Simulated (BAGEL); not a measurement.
**AsF3 (arsenic trifluoride) at PBE0/cc-pVDZ (density fitting with cc-pvqz-jkfit)**

Aim: the energy change on altering one bond length of AsF3 (arsenic trifluoride) at PBE0/cc-pVDZ (density fitting with cc-pvqz-jkfit), from 2 runs. 

The calculation is run with BAGEL 1.2.2.

4 further runs of the same task are left out: 3 that didn't finish, 1 set aside as unsound or not needed.

**What was measured.**

From NIST CCCBDB, for the gas: dipole moment 2.59 D.

The results are compared with them further down.

### Step 1. The molecule

AsF3: 4 atoms, total charge 0, spin state singlet. As SMILES, `F[As](F)F`. Geometry: relaxed at PBE0-D4/def2-TZVP.

Bond lengths: F1–As2 1.715 Å, As2–F3 1.715 Å, As2–F4 1.715 Å. Angles: F1–As2–F3 95.9°, F1–As2–F4 95.9°, F3–As2–F4 95.9°.

### Step 2. The energy at PBE0/cc-pVDZ (density fitting with cc-pvqz-jkfit)

The input, input.json:

```json
{ "bagel" : [

{
  "title" : "molecule",
  "basis" : "cc-pvdz.json",
  "df_basis" : "cc-pvqz-jkfit",
  "angstrom" : true,
  "geometry" : [
    { "atom" : "F", "xyz" : [      -0.445870,       0.395590,       1.362650 ] },
    { "atom" : "As", "xyz" : [      -0.461950,      -0.457240,      -0.125630 ] },
    { "atom" : "F", "xyz" : [       1.203970,      -0.865930,      -0.112740 ] },
    { "atom" : "F", "xyz" : [      -0.296160,       0.927580,      -1.124280 ] }
  ]
},

{ "title" : "ks", "xc_func" : "pbe0" },

{ "title" : "print", "file" : "orbitals.molden", "orbitals" : true }

]}
```

The basis set cc-pVDZ is read from a file made from the Basis Set Exchange's data (not shown).

The run is started by

```
$ BAGEL_NUM_THREADS=1 BAGEL input.json > input.out
```

The log of the run:

```text
* using 1 threads per process

  ===============================================================
  ===============================================================

  *** Geometry ***

  { "atom" : "F", "xyz" : [     -0.842572,      0.747557,      2.575035 ] },
  { "atom" : "As", "xyz" : [     -0.872959,     -0.864058,     -0.237406 ] },
  { "atom" : "F", "xyz" : [      2.275174,     -1.636371,     -0.213048 ] },
  { "atom" : "F", "xyz" : [     -0.559661,      1.752872,     -2.124581 ] },

  Number of auxiliary basis functions:      536

  Since a DF basis is specified, we compute 2- and 3-index integrals:
    o Being stored without compression. Storage requirement is 0.020 GB

  Number of basis functions:       69
  Number of electrons      :       60

    * METHOD: MOLECULE                             0.26

  *** Kohn-Sham DFT ***

    * Removing 5965 points whose weight is below 1.00e-10
    * Grid points: 53659

  === Nuclear Repulsion ===
   325.3400097067

       - DIIS with orbital gradients will be used.

  === KS iteration (pbe0 / cc-pvdz.json) ===
      0      -2510.90675644          0.18095671           0.24
      1      -2488.18892963          0.28020433           0.22
      2      -2501.91086858          0.17465200           0.21
      3      -2526.54932482          0.09342235           0.21
      4      -2534.42850005          0.02791960           0.21
      5      -2534.83025621          0.01053774           0.20
      6      -2534.89340499          0.00113946           0.20
      7      -2534.89398786          0.00029218           0.20
      8      -2534.89403352          0.00003142           0.20
      9      -2534.89403394          0.00001683           0.20
     10      -2534.89403408          0.00000785           0.20
     11      -2534.89403412          0.00000053           0.19
     12      -2534.89403412          0.00000011           0.20
     13      -2534.89403412          0.00000003           0.19
     14      -2534.89403412          0.00000001           0.19
    * SCF iteration converged.

    * Permanent dipole moment:
           (    0.679782,     0.672891,     0.184902) a.u.

    * METHOD: KS                                   3.25

    * METHOD: PRINT                                0.01

  ===============================================================
```

Wall time 3.9 s (1 thread of Arm Neoverse V2, shared host); peak memory 0.24 GiB.

### Step 3. The distorted shape, same level

The input, input.json:

```json
{ "bagel" : [

{
  "title" : "molecule",
  "basis" : "cc-pvdz.json",
  "df_basis" : "cc-pvqz-jkfit",
  "angstrom" : true,
  "geometry" : [
    { "atom" : "F", "xyz" : [   -0.443458,    0.523517,    1.585896 ] },
    { "atom" : "As", "xyz" : [   -0.461950,   -0.457240,   -0.125630 ] },
    { "atom" : "F", "xyz" : [    1.203970,   -0.865930,   -0.112740 ] },
    { "atom" : "F", "xyz" : [   -0.296160,    0.927580,   -1.124280 ] }
  ]
},
{
  "title" : "ks",
  "xc_func" : "pbe0"
},
{
  "title" : "print",
  "file" : "orbitals.molden",
  "orbitals" : true
}

]}
```

The basis set cc-pVDZ is read from a file made from the Basis Set Exchange's data (not shown).

The run is started by

```
$ BAGEL_NUM_THREADS=1 BAGEL input.json > input.out
```

The log of the run:

```text
* using 1 threads per process

  ===============================================================
  ===============================================================

  *** Geometry ***

  { "atom" : "F", "xyz" : [     -0.838014,      0.989304,      2.996909 ] },
  { "atom" : "As", "xyz" : [     -0.872959,     -0.864058,     -0.237406 ] },
  { "atom" : "F", "xyz" : [      2.275174,     -1.636371,     -0.213048 ] },
  { "atom" : "F", "xyz" : [     -0.559661,      1.752872,     -2.124581 ] },

  Number of auxiliary basis functions:      536

  Since a DF basis is specified, we compute 2- and 3-index integrals:
    o Being stored without compression. Storage requirement is 0.020 GB

  Number of basis functions:       69
  Number of electrons      :       60

    * METHOD: MOLECULE                             0.25

  *** Kohn-Sham DFT ***

    * Removing 5692 points whose weight is below 1.00e-10
    * Grid points: 53932

  === Nuclear Repulsion ===
   310.9797114174

       - DIIS with orbital gradients will be used.

  === KS iteration (pbe0 / cc-pvdz.json) ===
      0      -2502.52492808          0.16411231           0.25
      1      -2415.00404068          0.28970306           0.21
      2      -2499.80772648          0.12737272           0.20
      3      -2489.10960078          0.17779554           0.20
      4      -2532.18491992          0.05304273           0.20
      5      -2534.45538072          0.02759536           0.20
      6      -2534.63960670          0.01710393           0.20
      7      -2534.83078286          0.00796119           0.20
      8      -2534.87373804          0.00146606           0.20
      9      -2534.87479136          0.00071469           0.20
     10      -2534.87508554          0.00009757           0.20
     11      -2534.87509116          0.00001710           0.20
     12      -2534.87509126          0.00001031           0.19
     13      -2534.87509132          0.00000271           0.20
     14      -2534.87509132          0.00000061           0.20
     15      -2534.87509132          0.00000070           0.20
     16      -2534.87509132          0.00000013           0.20
     17      -2534.87509132          0.00000006           0.20
     18      -2534.87509132          0.00000001           0.20
     19      -2534.87509132          0.00000000           0.20
    * SCF iteration converged.

    * Permanent dipole moment:
           (    0.658302,     0.903498,     0.625641) a.u.

    * METHOD: KS                                   4.24

    * METHOD: PRINT                                0.01

  ===============================================================
```

Wall time 4.8 s (1 thread of Arm Neoverse V2, shared host); peak memory 0.24 GiB.

### Step 4. What came out

Level: PBE0/cc-pVDZ (density fitting with cc-pvqz-jkfit).

```
                                                          quantity           value
                                         first shape: total energy  -2534.89403 Eh
                                        first shape: dipole moment          2.48 D
                                          first shape: HOMO energy        -9.60 eV
                                          first shape: LUMO energy        -0.61 eV
                                        first shape: HOMO–LUMO gap         8.99 eV
                                     distorted shape: total energy  -2534.87509 Eh
                                    distorted shape: dipole moment          3.26 D
                                      distorted shape: HOMO energy        -9.77 eV
                                      distorted shape: LUMO energy        -1.79 eV
                                    distorted shape: HOMO–LUMO gap         7.98 eV
energy change with the F1–As2 bond stretched from 1.715 to 1.973 Å        0.515 eV
```

With the F1–As2 bond stretched from 1.715 to 1.973 Å the energy rises by 0.52 eV (11.9 kcal/mol). The first shape isn't relaxed at this level, so the change isn't measured from a minimum. Experiment gives 2.59 D for the dipole moment (NIST CCCBDB), so the computed value is 0.11 D (4 %) too low.
